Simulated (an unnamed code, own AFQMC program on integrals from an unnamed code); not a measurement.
# GeH₂O (singlet): quantum Monte Carlo beside coupled cluster at angle O2–Ge1–H3 = 122.7°, cc-pVDZ, part 2 of 2

unnamed code, Gaussian basis, and an in-house AFQMC program on its integrals; all values are calculated; cc-pVDZ, frozen cores. The steps go on from the part before.

**14. CCSDT(Q) on UHF**

in.yaml reads:

```yaml
crystal:
  periodic: [false, false, false]
  atoms:
    - {symbol: Ge, position_ang: [0.000000, 0.045969, 0.327063]}
    - {symbol: O, position_ang: [0.000000, -0.230158, -1.442140]}
    - {symbol: H, position_ang: [0.000000, 1.508754, 0.973119]}
    - {symbol: H, position_ang: [0.000000, -1.168221, -1.652233]}
basis:
  gaussian: {orbitals: cc-pVDZ}
magnetization: {spin_polarized: true, initial_magnetization: 0}
correlation: {method: ccsdt_q, electrons: outside_noble_gas}
```

Started as:

```console
$ dft run in.yaml --threads 1 --pin off --events-out ev --progress --plain --max-ram 1382MiB
```

Standard output (excerpt; [...] marks lines left out):

```text
Functional definition: HF
  name "HF"
  cite "Fock, Z. Phys. 61, 126 (1930) doi:10.1007/BF01340294"
  parent pbe
[...]
969 factors; integrals over basis functions are off by at most 1.4e-7 eV
[...]
mean field -58540.69752451 eV, -2151.3309537158 hartree, gradient 1.6e-6 eV, S^2 0.304788; 6 other end points of the search recorded, 0 dependent functions left out
determinant -58540.69752451 eV, -2151.3309537158 hartree, with singles and doubles -58548.63073758 eV, -2151.6224939186 hartree
determinant -58539.18428041 eV, -2151.2753430208 hartree, with singles and doubles -58546.88823176 eV, -2151.5584580109 hartree
determinant -58540.64631470 eV, -2151.3290717899 hartree, with singles and doubles -58548.68373051 eV, -2151.6244413729 hartree
15 core orbitals not correlated: weight in the atoms' cores, before any rotation towards them, 0.994 or more for the frozen orbitals, at most 0.007 for the correlated occupied ones
reference -58540.69752451 eV, -2151.3309537158 hartree; 6, 6 occupied and 30, 30 virtual orbitals, 969 factors
second order -7.24817681 eV of doubles, -0.00000000 eV of singles
cycle   1  -7.46319255 eV  change   -2.2e-1 eV  update   1.0e-1
[...]
cycle  23  -8.20967714 eV  change   -4.7e-7 eV  update   3.0e-7
perturbative correction -0.02842044 eV, -0.0010444319 hartree
Total energy: -58548.93562210 eV, -2151.6336982181 hartree
```

Wall time 16 s (1 thread of AMD EPYC 9R45 (Zen 5), shared host); peak memory 0.4 GiB.

From the report: ⟨S²⟩ of the determinant 0.305 (pure singlet: 0.00); correlation -8.2381 eV; T1 0.076; largest double amplitude 0.11.

**15. Phaseless AFQMC, CISD trial on UHF**

It reads the integrals that the CCSD(T) run on this determinant wrote.

Started as:

```console
$ afqmc ham --method phaseless --trial cisd --walkers 60 --populations 1 --least-time 40 --time-step 0.005 --steps-per-block 50 --equilibration-blocks 28 --max-blocks 300 --target-error 0.00042 --factor-cut 1e-05 --start spin_pure --seed 4982 --release-times 0.24,0.51,0.99,1.62,2.4 --release-step 0.03 --release-every 4 --taylor-order 6
```

Standard output:

```text
orbitals 36  electrons 6 6  factors 283 of 543
reference energy -2151.33094579 Eh
CCSD correlation -0.29306551 Eh in 15 cycles, weight of the determinant in the CISD state 0.7838
energy of the start -2151.592259 Eh
 block  time / (1/Eh)  mean weight  energy / Eh
     1     0.250  1.0012  -2151.612943
     2     0.500  0.9987  -2151.619170
     3     0.750  1.0028  -2151.621013
     4     1.000  1.0026  -2151.625704
     5     1.250  0.9995  -2151.624245
     6     1.500  0.9981  -2151.637136
     7     1.750  0.9988  -2151.647299
     8     2.000  0.9989  -2151.648864
     9     2.250  1.0017  -2151.649768
    10     2.500  1.0027  -2151.640898
    17     4.250  1.0000  -2151.648944
    25     6.250  0.9989  -2151.629152
    33     8.250  1.0031  -2151.630710
    41    10.250  0.9993  -2151.638414
    49    12.250  1.0011  -2151.646316
    57    14.250  0.9992  -2151.614668
    65    16.250  1.0011  -2151.629991
    73    18.250  1.0024  -2151.636974
    81    20.250  1.0009  -2151.621258
    89    22.250  1.0001  -2151.636343
    97    24.250  1.0028  -2151.649996
   105    26.250  1.0020  -2151.645169
   113    28.250  0.9996  -2151.644908
   121    30.250  0.9981  -2151.638372
   129    32.250  1.0024  -2151.629867
   137    34.250  1.0009  -2151.630392
   145    36.250  1.0009  -2151.642447
   153    38.250  1.0003  -2151.630050
   161    40.250  1.0014  -2151.629044
   169    42.250  0.9959  -2151.623798
   177    44.250  0.9972  -2151.638653
   185    46.250  0.9999  -2151.635567
   193    48.250  1.0016  -2151.643036
   201    50.250  0.9976  -2151.630220
   209    52.250  0.9993  -2151.635040
   217    54.250  0.9996  -2151.630470
   225    56.250  1.0012  -2151.632562
   233    58.250  0.9998  -2151.638997
   241    60.250  1.0017  -2151.622884
   249    62.250  1.0012  -2151.627846
   257    64.250  0.9978  -2151.634991
   265    66.250  1.0005  -2151.626830
   273    68.250  0.9992  -2151.621181
   281    70.250  1.0025  -2151.651733
   289    72.250  0.9994  -2151.624536
   297    74.250  0.9981  -2151.631189
   305    76.250  1.0020  -2151.636220
   313    78.250  0.9984  -2151.629364
   321    80.250  1.0006  -2151.622383
blocks merged  error / Eh  count
     1  0.000470  300
     2  0.000556  150
     4  0.000627  75
     8  0.000642  37
    16  0.000606  18
    32  0.000678  9
released: time / (1/Eh)  energy / Eh  error  mean overlap
  0.24  -2151.633134  0.000800  0.9929
  0.51  -2151.633535  0.001025  0.9863
  0.99  -2151.632454  0.000900  0.9926
  1.62  -2151.633866  0.001302  0.9942
  2.40  -2151.632787  0.001354  0.9738
energy -2151.633047 +/- 0.000642 Eh
```

Energy -58548.9179 ± 0.0175 eV. Caveats: constraint bias not in the error; error above the target.

**16. Free-projection AFQMC, CID trial on UHF (settings varied)**

It reads the integrals that the CCSD(T) run on this determinant wrote.

Started as:

```console
$ afqmc ham --method free --trial cid --walkers 20 --time-step 0.08 --max-blocks 60 --target-error 0.00084 --factor-cut 1e-05 --seed 7580 --times 0.0,0.48,0.96,2.0,3.04,4.0 --taylor-order 10
```

Standard output:

```text
orbitals 36  electrons 6 6  factors 283 of 543
reference energy -2151.33094579 Eh
CCSD correlation -0.29306551 Eh in 15 cycles, weight of the determinant in the CISD state 0.7838
repeat  energy at the last time / Eh  error
    10  -2151.634715  0.005173
    20  -2151.634180  0.003116
    30  -2151.629509  0.002654
    40  -2151.632552  0.002494
    50  -2151.632904  0.002208
    60  -2151.633093  0.001974
time / (1/Eh)  energy / Eh  error  mean overlap
  0.00  -2151.623876  0.000453  1.1502
  0.48  -2151.630742  0.000639  1.1530
  0.96  -2151.631740  0.000915  1.1258
  2.00  -2151.632870  0.001209  1.1201
  3.04  -2151.630862  0.001769  1.1298
  4.00  -2151.633093  0.001974  1.0530
energy -2151.633093 +/- 0.001974 Eh
```

Energy -58548.9192 ± 0.0537 eV. Caveats: remainder of the start not in the error; start is not spin pure; error above the target.

**17. AFQMC on the ladder**

On the RHF determinant, counted from CCSD(T) (a yardstick, not exact):

```csv
level,energy (eV),from CCSD(T) (kcal/mol),statistical error (kcal/mol)
HF,-58540.6461,+190.13,
MP2,-58548.0956,+18.34,
CCSD,-58548.6835,+4.79,
CCSD(T),-58548.8911,0.00,
"Phaseless AFQMC, CISD trial, step 0.005, 60 walkers",-58548.9311,-0.92,0.41
"Free-projection AFQMC, CID trial, step 0.08, 20 walkers",-58548.9505,-1.37,1.51
```

On the UHF determinant, counted from CCSD(T) (a yardstick, not exact):

| level | energy (eV) | from CCSD(T) (kcal/mol) | statistical error (kcal/mol) |
| --- | --- | --- | --- |
| HF | -58540.6973 | +188.76 |  |
| MP2 | -58547.9455 | +21.61 |  |
| CCSD | -58548.6720 | +4.86 |  |
| CCSD(T) | -58548.8827 | 0.00 |  |
| Phaseless AFQMC, CISD trial, step 0.005, 60 walkers | -58548.9179 | -0.81 | 0.40 |
| Free-projection AFQMC, CID trial, step 0.08, 20 walkers | -58548.9192 | -0.84 | 1.24 |

The functionals' totals stand on their own zeros and serve differences with other points: PBE -58585.297 eV; r2SCAN -58594.622 eV; PBE0 -58586.651 eV; B3LYP -58597.398 eV; wB97M-V -58592.228 eV; B2PLYP -58582.934 eV.

**18. Outcome**

This closing draws on all 2 parts.

| quantity | value |
| --- | --- |
| Phaseless AFQMC, CISD trial on RHF from CCSD(T) | -0.92 ± 0.41 kcal/mol |
| Phaseless AFQMC, CISD trial on UHF from CCSD(T) | -0.81 ± 0.40 kcal/mol |

In words: On RHF the phaseless walk with the CISD trial lies -0.92 kcal/mol from CCSD(T), within three error bars. On UHF the phaseless walk with the CISD trial lies -0.81 kcal/mol from CCSD(T), within three error bars. Error bars are statistical and leave out the constraint, the time step and what remains of the start.
